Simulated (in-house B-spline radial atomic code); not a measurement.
# Pu⁷⁰⁺: excited configurations

How much energy does it take to promote electrons of Pu⁷⁰⁺ to other shells? Each configuration is solved by itself and compared with the reference.

The numbers are computed with in-house B-spline radial atomic code version 1 (Dirac-Hartree-Fock, average of configuration, Fermi nucleus, basis-set limit), except any that are marked as measured or tabulated.

### Step 1. What is computed

- element: plutonium (Z = 94)
- charge: +70
- electrons: 24
- configuration: [Ar] 3d6
- Hamiltonian: Dirac-Coulomb
- nucleus: Fermi, rms radius 5.895 fm

Outer shells as boxes (Hund's rule):

[Ar] 3d6
```
[Ar] core
3d [↑↓][↑ ][↑ ][↑ ][↑ ]
```

The boxes draw the filling by Hund's rule, which heavy ions in jj coupling don't follow; these runs average over all states of the configuration.

The run's settings:

```ini
Z = 94
electrons = 24.0
configuration = [Ar] 3d6
hamiltonian = dirac
method = hf
spin_polarised = False
nucleus = fermi
rms_radius = 5.8948
mass_number = 244
atomic_mass = 244.064204401
speed_of_light = 137.035999084
```

This reference run was done before. Its total energy is -24494.302306 hartree, and its levels are (the highest eight at most):

| orbital | occupation | energy (eV) | <r> (bohr) |
| --- | --- | --- | --- |
| 2s1/2 | 2 | -28425.0 | 0.05441 |
| 2p1/2 | 2 | -27621.9 | 0.04396 |
| 2p3/2 | 4 | -23313.5 | 0.05426 |
| 3s1/2 | 2 | -10669.6 | 0.1376 |
| 3p1/2 | 2 | -10326.2 | 0.1287 |
| 3p3/2 | 4 | -9233.83 | 0.1451 |
| 3d3/2 | 2.4 | -8774.36 | 0.1241 |
| 3d5/2 | 3.6 | -8549.74 | 0.1289 |

### Step 2. Run with [Ne] 3s2 3p5 3d6 4p1

Settings: those of step 1 with these lines changed.

```diff
@@ -2,3 +2,3 @@
 electrons = 24.0
-configuration = [Ar] 3d6
+configuration = [Ne] 3s2 3p5 3d6 4p1
 hamiltonian = dirac
```

The program writes no log. Results of the run, from its result record (rounded, main fields):

```text
status: converged
scf [iteration, energy, orbital gradient]:
  - [1, -24246.7787936, 17.9]
  - [2, -24326.2644952, 0.967]
  - [3, -24326.6945874, 0.444]
  - [4, -24326.7851817, 0.204]
  - [5, -24326.8091382, 0.0175]
  - [6, -24326.809306, 3.85e-05]
  - [7, -24326.809306, 3.68e-07]
energy [hartree]: {"total": -24326.809306, "kinetic": 31049.0201106, "nuclear": -58049.620589, "coulomb": 2943.17662891, "exact_exchange": -269.385456473}
breit [hartree]: {"gaunt": 39.61113, "retardation": -3.883892, "frequency_dependence": -1.053041}
qed [hartree]: {"self_energy": 36.72663, "uehling": -9.49994, "wichmann_kroll": 0.5184156}
total_with_corrections [hartree]: -24264.355387
orbitals [hartree, bohr; first row names the columns]:
  - ["name", "occ", "eps", "<r>"]
  - ["1s1/2", 2.0, -4707.1247, 0.013223]
  - ["2s1/2", 2.0, -1048.0072, 0.054388]
  - ["2p1/2", 2.0, -1018.6249, 0.043966]
  - ["2p3/2", 4.0, -860.11575, 0.054272]
  - ["3s1/2", 2.0, -393.802, 0.13731]
  - ["3p1/2", 1.6667, -381.74129, 0.12831]
  - ["3p3/2", 3.3333, -341.41223, 0.1446]
  - ["3d3/2", 2.4, -324.6491, 0.12366]
  - ["3d5/2", 3.6, -316.34985, 0.12848]
  - ["4p1/2", 0.33333, -194.97646, 0.25962]
  - ["4p3/2", 0.66667, -180.22778, 0.28228]
sum_r [bohr^k]: {"-1": 617.7253, "1": 2.44475, "2": 0.3804367}
energy_minus_base [hartree]: 167.493001
energy_minus_base_with_corrections [hartree]: 167.048736
```

It took 0.43 s on 1 thread, shared host.

energy_minus_base is the energy less that of the reference run.

### Step 3. [Ar] 3d5 5d1

Settings: those of step 2 with these lines changed.

```diff
@@ -2,3 +2,3 @@
 electrons = 24.0
-configuration = [Ne] 3s2 3p5 3d6 4p1
+configuration = [Ar] 3d5 5d1
 hamiltonian = dirac
```

Main fields:

```text
status: converged
scf [iteration, energy, orbital gradient]:
  - [1, -24207.0194786, 14.3]
  - [2, -24284.3091142, 0.661]
  - [3, -24284.618277, 0.307]
  - [4, -24284.6850293, 0.142]
  - [5, -24284.7032958, 0.0103]
  - [6, -24284.7033896, 2.81e-05]
  - [7, -24284.7033896, 3.91e-07]
energy [hartree]: {"total": -24284.7033896, "kinetic": 31037.6664133, "nuclear": -57956.2699288, "coulomb": 2906.22848041, "exact_exchange": -272.328354438}
breit [hartree]: {"gaunt": 39.77351, "retardation": -3.897677, "frequency_dependence": -1.071564}
qed [hartree]: {"self_energy": 36.78479, "uehling": -9.506772, "wichmann_kroll": 0.5188836}
total_with_corrections [hartree]: -24222.0675728
orbitals [hartree, bohr; first row names the columns]:
  - ["name", "occ", "eps", "<r>"]
  - ["1s1/2", 2.0, -4708.436, 0.013224]
  - ["2s1/2", 2.0, -1049.991, 0.054388]
  - ["2p1/2", 2.0, -1020.5668, 0.043936]
  - ["2p3/2", 4.0, -862.11069, 0.054219]
  - ["3s1/2", 2.0, -395.71651, 0.13718]
  - ["3p1/2", 2.0, -383.21185, 0.12825]
  - ["3p3/2", 4.0, -342.75684, 0.14452]
  - ["3d3/2", 2.0, -326.54632, 0.12346]
  - ["3d5/2", 3.0, -318.20127, 0.12827]
  - ["5d3/2", 0.4, -108.71812, 0.44719]
  - ["5d5/2", 0.6, -107.17492, 0.45445]
sum_r [bohr^k]: {"-1": 616.7323, "1": 2.632213, "2": 0.5296594}
energy_minus_base [hartree]: 209.598917
energy_minus_base_with_corrections [hartree]: 209.33655
```

Run time: 0.48 s. Hardware: 1 thread, shared host.

Radial density 4πr²n(r) and radial functions P(r) = rR(r):

| r (bohr) | 4πr²n | 3d5/2 | 5d5/2 |
| --- | --- | --- | --- |
| 0.00117 | 31.09 | 0.0001 | 0.0001 |
| 0.00172 | 49.32 | 0.0003 | 0.0002 |
| 0.00251 | 73.85 | 0.0010 | 0.0005 |
| 0.00367 | 103.4 | 0.0029 | 0.0016 |
| 0.00536 | 131.2 | 0.0082 | 0.0045 |
| 0.00783 | 145.9 | 0.0230 | 0.0126 |
| 0.0114 | 140.1 | 0.0619 | 0.0337 |
| 0.0167 | 126.7 | 0.1612 | 0.0872 |
| 0.0245 | 139.0 | 0.3924 | 0.2093 |
| 0.0357 | 169.9 | 0.8516 | 0.4406 |
| 0.0522 | 151.4 | 1.6143 | 0.7774 |
| 0.0764 | 104.9 | 2.5003 | 0.9936 |
| 0.112 | 114.7 | 2.8956 | 0.5508 |
| 0.163 | 79.29 | 2.2264 | -0.6824 |
| 0.238 | 15.52 | 0.9484 | -1.1592 |
| 0.349 | 0.9563 | 0.1666 | 0.7111 |
| 0.509 | 3.218 | 0.0089 | 1.7986 |
| 0.745 | 0.3365 | 0.0002 | 0.5951 |
| 1.09 | 0.0009036 | 0.0000 | 0.0315 |
| 1.59 | 2.048e-08 | 0.0000 | 0.0002 |

Clear maxima of the radial density (full grid of the record): 0.0078, 0.036, 0.11, 0.51 bohr.

### Step 4. [Ne] 3s2 3p5 3d6 6d1

Settings: those of step 3 with these lines changed.

```diff
@@ -2,3 +2,3 @@
 electrons = 24.0
-configuration = [Ar] 3d5 5d1
+configuration = [Ne] 3s2 3p5 3d6 6d1
 hamiltonian = dirac
```

Main fields:

```text
status: converged
scf [iteration, energy, orbital gradient]:
  - [1, -24134.5285087, 17.7]
  - [2, -24215.245526, 0.879]
  - [3, -24215.6052165, 0.404]
  - [4, -24215.6822707, 0.185]
  - [5, -24215.7031215, 0.0156]
  - [6, -24215.7032409, 4.46e-05]
  - [7, -24215.7032409, 5.11e-07]
energy [hartree]: {"total": -24215.7032409, "kinetic": 30916.1115249, "nuclear": -57752.4356823, "coulomb": 2888.93459224, "exact_exchange": -268.313675676}
breit [hartree]: {"gaunt": 39.37006, "retardation": -3.846046, "frequency_dependence": -1.041777}
qed [hartree]: {"self_energy": 36.69633, "uehling": -9.497216, "wichmann_kroll": 0.5182085}
total_with_corrections [hartree]: -24153.4691163
orbitals [hartree, bohr; first row names the columns]:
  - ["name", "occ", "eps", "<r>"]
  - ["1s1/2", 2.0, -4710.1244, 0.013222]
  - ["2s1/2", 2.0, -1050.526, 0.054377]
  - ["2p1/2", 2.0, -1021.2149, 0.043957]
  - ["2p3/2", 4.0, -862.61778, 0.05426]
  - ["3s1/2", 2.0, -395.85879, 0.13723]
  - ["3p1/2", 1.6667, -383.81233, 0.12824]
  - ["3p3/2", 3.3333, -343.41778, 0.14448]
  - ["3d3/2", 2.4, -326.77839, 0.12353]
  - ["3d5/2", 3.6, -318.45844, 0.12834]
  - ["6d3/2", 0.4, -74.559752, 0.67136]
  - ["6d5/2", 0.6, -73.679236, 0.68005]
sum_r [bohr^k]: {"-1": 614.5638, "1": 2.845011, "2": 0.8111258}
energy_minus_base [hartree]: 278.599066
energy_minus_base_with_corrections [hartree]: 277.935007
```

It took 0.47 s on 1 thread, shared host.

### Step 5. Configuration [Ne] 3s2 3p5 3d6 4s1

Settings: those of step 4 with these lines changed.

```diff
@@ -2,3 +2,3 @@
 electrons = 24.0
-configuration = [Ne] 3s2 3p5 3d6 6d1
+configuration = [Ne] 3s2 3p5 3d6 4s1
 hamiltonian = dirac
```

Main fields:

```text
status: converged
scf [iteration, energy, orbital gradient]:
  - [1, -24261.7727619, 17.6]
  - [2, -24341.3438795, 0.879]
  - [3, -24341.753362, 0.401]
  - [4, -24341.8399964, 0.183]
  - [5, -24341.8630469, 0.0164]
  - [6, -24341.8632001, 3.55e-05]
  - [7, -24341.8632001, 3.77e-07]
energy [hartree]: {"total": -24341.8632001, "kinetic": 31094.4556598, "nuclear": -58111.3841463, "coulomb": 2944.73330691, "exact_exchange": -269.668020551}
breit [hartree]: {"gaunt": 39.56716, "retardation": -3.86998, "frequency_dependence": -1.038046}
qed [hartree]: {"self_energy": 36.91043, "uehling": -9.553428, "wichmann_kroll": 0.52109}
total_with_corrections [hartree]: -24279.2911609
orbitals [hartree, bohr; first row names the columns]:
  - ["name", "occ", "eps", "<r>"]
  - ["1s1/2", 2.0, -4707.1087, 0.013223]
  - ["2s1/2", 2.0, -1048.0336, 0.05438]
  - ["2p1/2", 2.0, -1018.5629, 0.043967]
  - ["2p3/2", 4.0, -860.05279, 0.054272]
  - ["3s1/2", 2.0, -393.83288, 0.13729]
  - ["3p1/2", 1.6667, -381.63859, 0.12833]
  - ["3p3/2", 3.3333, -341.31688, 0.14463]
  - ["3d3/2", 2.4, -324.56638, 0.12366]
  - ["3d5/2", 3.6, -316.26817, 0.12848]
  - ["4s1/2", 1.0, -200.19872, 0.26611]
sum_r [bohr^k]: {"-1": 618.3835, "1": 2.436241, "2": 0.3745575}
energy_minus_base [hartree]: 152.439106
energy_minus_base_with_corrections [hartree]: 152.112962
```

It took 0.4 s on 1 thread, shared host.

### Step 6. Configuration [Ne] 3s2 3p5 3d6 5s1

Settings: those of step 5 with these lines changed.

```diff
@@ -2,3 +2,3 @@
 electrons = 24.0
-configuration = [Ne] 3s2 3p5 3d6 4s1
+configuration = [Ne] 3s2 3p5 3d6 5s1
 hamiltonian = dirac
```

Main fields:

```text
status: converged
scf [iteration, energy, orbital gradient]:
  - [1, -24182.7682978, 17.6]
  - [2, -24263.0316833, 0.879]
  - [3, -24263.4225694, 0.402]
  - [4, -24263.5056951, 0.184]
  - [5, -24263.5279668, 0.0161]
  - [6, -24263.5281061, 4.05e-05]
  - [7, -24263.5281061, 4.68e-07]
energy [hartree]: {"total": -24263.5281061, "kinetic": 30988.4823179, "nuclear": -57892.7527666, "coulomb": 2909.43943523, "exact_exchange": -268.697092716}
breit [hartree]: {"gaunt": 39.44118, "retardation": -3.853208, "frequency_dependence": -1.039982}
qed [hartree]: {"self_energy": 36.79827, "uehling": -9.524164, "wichmann_kroll": 0.519589}
total_with_corrections [hartree]: -24201.1517123
orbitals [hartree, bohr; first row names the columns]:
  - ["name", "occ", "eps", "<r>"]
  - ["1s1/2", 2.0, -4709.0157, 0.013222]
  - ["2s1/2", 2.0, -1049.6368, 0.054377]
  - ["2p1/2", 2.0, -1020.261, 0.043961]
  - ["2p3/2", 4.0, -861.69618, 0.054263]
  - ["3s1/2", 2.0, -395.0865, 0.13722]
  - ["3p1/2", 1.6667, -382.99388, 0.12826]
  - ["3p3/2", 3.3333, -342.61584, 0.14451]
  - ["3d3/2", 2.4, -325.9502, 0.12356]
  - ["3d5/2", 3.6, -317.6354, 0.12837]
  - ["5s1/2", 1.0, -121.85714, 0.4368]
sum_r [bohr^k]: {"-1": 616.057, "1": 2.605598, "2": 0.5082795}
energy_minus_base [hartree]: 230.7742
energy_minus_base_with_corrections [hartree]: 230.252411
```

It took 0.41 s on 1 thread, shared host.

### Step 7. Energies above the reference

| net move | configuration | energy above the reference (eV) | with Breit, QED, recoil (eV) | largest <r> (bohr) |
| --- | --- | --- | --- | --- |
| 3p → 4s | [Ne] 3s2 3p5 3d6 4s1 | 4148.08 | 4139.20 | 0.266 |
| 3p → 4p | [Ne] 3s2 3p5 3d6 4p1 | 4557.72 | 4545.63 | 0.282 |
| 3d → 5d | [Ar] 3d5 5d1 | 5703.48 | 5696.34 | 0.454 |
| 3p → 5s | [Ne] 3s2 3p5 3d6 5s1 | 6279.69 | 6265.49 | 0.437 |
| 3p → 6d | [Ne] 3s2 3p5 3d6 6d1 | 7581.07 | 7563.00 | 0.680 |

Quantum defects of the promoted electron, δ = n − ζ/√(−2ε) with ζ = 71 and ε its orbital energy in hartree:

| promotion | δ |
| --- | --- |
| 3p → 4s | 0.452 |
| 3p → 4p | 0.310 |
| 3d → 5d | 0.164 |
| 3p → 5s | 0.452 |
| 3p → 6d | 0.165 |

What this shows: The energies run from 4148.08 eV (3p → 4s) to 7581.07 eV (3p → 6d). Of those tabulated, the defect is largest for 5s (0.45) and least for 5d (0.16). Two partly filled shells share a symmetry and can mix in the average, which may lower the energy, for: 3p → 4p; 3d → 5d; 3p → 6d. These are averages over configurations, without correlation, not spectroscopic levels.
